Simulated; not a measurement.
# NiSbS: from the listed structure to its properties

The task, for NiSbS: find the equilibrium cell and see whether it has a gap, which orbitals make up the states near it and how charge is shared.

Computed with an electronic-structure code (DFT r2SCAN, scalar-relativistic, plane waves, PAW, unless a step's input says otherwise).

## (1) The starting structure

Symmetry: P2_13, No. 198, cubic system. The conventional cell has a = 5.910 Å, b = 5.910 Å, c = 5.910 Å, α = 90.00°, β = 90.00°, γ = 90.00°. Ni (site symmetry 3) is surrounded by 3 S at 2.36 Å and 3 Sb at 2.59 Å. Sb (site symmetry 3) has 1 S at 2.41 Å and 3 Ni at 2.59 Å as nearest neighbours. S (site symmetry 3) is surrounded by 3 Ni at 2.36 Å and 1 Sb at 2.41 Å.

Structure file:

```xyz
12
Lattice="5.9100 0.0000 0.0000 0.0000 5.9100 0.0000 0.0000 0.0000 5.9100" Properties=species:S:1:pos:R:3 pbc="T T T"
Ni    5.7682    5.7682    5.7682
Ni    3.0968    0.1418    2.8132
Ni    2.8132    3.0968    0.1418
Ni    0.1418    2.8132    3.0968
Sb    3.6938    3.6938    3.6938
Sb    5.1713    2.2163    0.7388
Sb    0.7388    5.1713    2.2163
Sb    2.2163    0.7388    5.1713
S     2.3049    2.3049    2.3049
S     0.6501    3.6051    5.2599
S     5.2599    0.6501    3.6051
S     3.6051    5.2599    0.6501
```

Source of the structure: the Crystallography Open Database.

## (2) Quick check of gap, pressure and forces

The input, input.yaml:

```yaml
crystal:
  lattice:
    - [5.91, 0.0, 0.0]
    - [0.0, 5.91, 0.0]
    - [0.0, 0.0, 5.91]
  atoms:
    - { symbol: Ni, position: [0.976, 0.976, 0.976], spin: 2.0 }
    - { symbol: Ni, position: [0.524, 0.024, 0.476], spin: 2.0 }
    - { symbol: Ni, position: [0.476, 0.524, 0.024], spin: 2.0 }
    - { symbol: Ni, position: [0.024, 0.476, 0.524], spin: 2.0 }
    - { symbol: Sb, position: [0.625, 0.625, 0.625] }
    - { symbol: Sb, position: [0.875, 0.375, 0.125] }
    - { symbol: Sb, position: [0.125, 0.875, 0.375] }
    - { symbol: Sb, position: [0.375, 0.125, 0.875] }
    - { symbol: S, position: [0.39, 0.39, 0.39] }
    - { symbol: S, position: [0.11, 0.61, 0.89] }
    - { symbol: S, position: [0.89, 0.11, 0.61] }
    - { symbol: S, position: [0.61, 0.89, 0.11] }
basis:
  ecutwfc: 500
kpoints:
  mp_grid: { grid: [4, 4, 4] }
hamiltonian:
  xc: r2scan
scf:
  occupations: { method: gaussian, width: 0.1 }
  lower_state_search: "off"
output:
  forces: true
  stress: true
  eigenvalues: true
  populations: true
magnetization:
  spin_polarized: true
```

Run with:

```sh
$ dft run input.yaml --threads 8 --pin off --max-ram 22528MiB --backend cpu --events-out ev --progress --plain --runs-dir out
```

The log of the run, cut to the lines that bear on the results:

```text
Warning: RAYON_NUM_THREADS=8 ignored (pool sized by the plan → 8); use --threads N
[...]
Pseudopotentials: kind: paw
Pseudopotential: Ni, paw, valence charge 18, recommended cutoff 500 eV (meta_gga), Ni.paw
Pseudopotential: Sb, paw, valence charge 15, recommended cutoff 500 eV (meta_gga), Sb.paw
Pseudopotential: S, paw, valence charge 6, recommended cutoff 500 eV (meta_gga), S.paw
Functional definition: r2SCAN
[...]
Crystal: 12 atoms, lattice volume = 206.425 Å³
Basis set: ecut = 500 eV, 5257 PW (Γ), exchange–correlation on 180×180×180 points (64 copies of the dense FFT grid, shifted against one another)
Bands: 99, of which v1, the nominal top of the filled ones, is band 78 counted from 1 (77 counted from 0)
[...]
--- Stress (GPa, compression-positive) ---
        2.707124      -0.000000       0.000000
       -0.000000       2.707124       0.000000
        0.000000       0.000000       2.707124
  P = ⅓ Tr σ = 2.7071 GPa (27.071 kbar)
--- Band table (eV; the first three rows and the last of 22) ---
[...]
--- Löwdin populations: 12 sites ---
  site symbol       q [e]    m [muB]
     0     Ni     17.4945     0.1355
     1     Ni     17.4945     0.1355
     2     Ni     17.4945     0.1355
     3     Ni     17.4945     0.1355
     4     Sb     14.7614    -0.0228
     5     Sb     14.7614    -0.0228
     6     Sb     14.7614    -0.0228
     7     Sb     14.7614    -0.0228
     8      S      6.4386     0.0270
     9      S      6.4386     0.0270
    10      S      6.4386     0.0270
    11      S      6.4386     0.0270
  spilling = 0.007836 (of n_electrons = 156.000000)
```

Run time: 1.7 min. Hardware: 8 threads of an x86-64 CPU, shared host; peak memory 1.8 GiB.

By site:

| atom | moment in the atom's sphere (μB) | Löwdin electrons |
| --- | --- | --- |
| Ni1 | 0.14 | 17.49 |
| Ni2 | 0.14 | 17.49 |
| Ni3 | 0.14 | 17.49 |
| Ni4 | 0.14 | 17.49 |
| Sb5 | -0.01 | 14.76 |
| Sb6 | -0.01 | 14.76 |
| Sb7 | -0.01 | 14.76 |
| Sb8 | -0.01 | 14.76 |
| S9 | 0.02 | 6.44 |
| S10 | 0.02 | 6.44 |
| S11 | 0.02 | 6.44 |
| S12 | 0.02 | 6.44 |

The Löwdin counts miss 1.22 of the 156 electrons, which the atomic orbitals do not span, so they are no charges.

From the probe: pressure 2.7 GPa, largest force 1.11 eV/Å, gap on this mesh none (metal). With stress or forces this large, a rough relaxation on a coarse mesh goes ahead of the careful one.

[end of part 1 of 4]
